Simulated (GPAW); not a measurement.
The system is Zr3S2.

```
CELL_PARAMETERS angstrom
2.90254 1.67578 3.48777
-2.90254 1.67578 3.48777
0.00000 -3.35156 3.48777
ATOMIC_POSITIONS crystal
Zr 0.83873 0.50000 0.16127
Zr 0.50000 0.16127 0.83873
Zr 0.16127 0.83873 0.50000
S 0.66502 0.66502 0.66502
S 0.33498 0.33498 0.33498
```

The cell comes from a database or a generator and needn't be the stable form of this composition.

* Program: GPAW 26.7.0
* Task: relaxation of cell and atoms
* Functional: PBEsol
* Potentials or basis: PAW data sets generated in the run's folder for this functional
* Cutoff: 600 eV
* Basis: pw
* k mesh: 4 × 4 × 4
* Occupations: fermi-dirac, width 0.05 eV
* Spin: no spin polarisation

At the start: pressure -5.5 GPa; volume 20.36 Å³/atom.

Question: Where does the relaxation end?

Answer: Over 11 steps the energy falls by 15.8 meV/atom and the volume is 19.43 Å³/atom (-4.6 %); space group R32 (No. 155, to 0.05 Å).

The path:
| step | energy change (eV) | largest force (eV/Å) | pressure (GPa) | volume (Å³) |
| --- | --- | --- | --- | --- |
| 1 | 0.0000 | 0.1253 | -5.54 | 101.79 |
| 2 | -0.0199 | 0.0889 | -4.86 | 101.18 |
| 3 | -0.0762 | 0.1484 | 0.11 | 97.24 |
| 4 | -0.0773 | 0.1066 | -0.14 | 97.40 |
| 5 | -0.0784 | 0.0357 | -0.22 | 97.41 |
| 6 | -0.0786 | 0.0432 | -0.10 | 97.30 |
| 7 | -0.0787 | 0.0452 | 0.00 | 97.21 |
| 8 | -0.0788 | 0.0359 | 0.10 | 97.12 |
| 9 | -0.0789 | 0.0151 | 0.13 | 97.07 |
| 10 | -0.0790 | 0.0049 | 0.07 | 97.10 |
| 11 | -0.0791 | 0.0079 | 0.01 | 97.15 |

Final structure:
```
Zr S
1.0
     2.85525    1.64848    3.43988
    -2.85525    1.64848    3.43988
     0.00000   -3.29696    3.43988
Zr S
3 2
Direct
  0.83908 0.50000 0.16092
  0.50000 0.16092 0.83908
  0.16092 0.83908 0.50000
  0.66465 0.66465 0.66465
  0.33535 0.33535 0.33535
```

Caveat: the real-space grid changes only in steps as the cell moves.

Timing: the PBEsol cell relaxation behind this (5 atoms in its input) took 3.1 min (wall time) on one thread of Intel Xeon 6975P-C (Granite Rapids). The host was shared with other jobs.
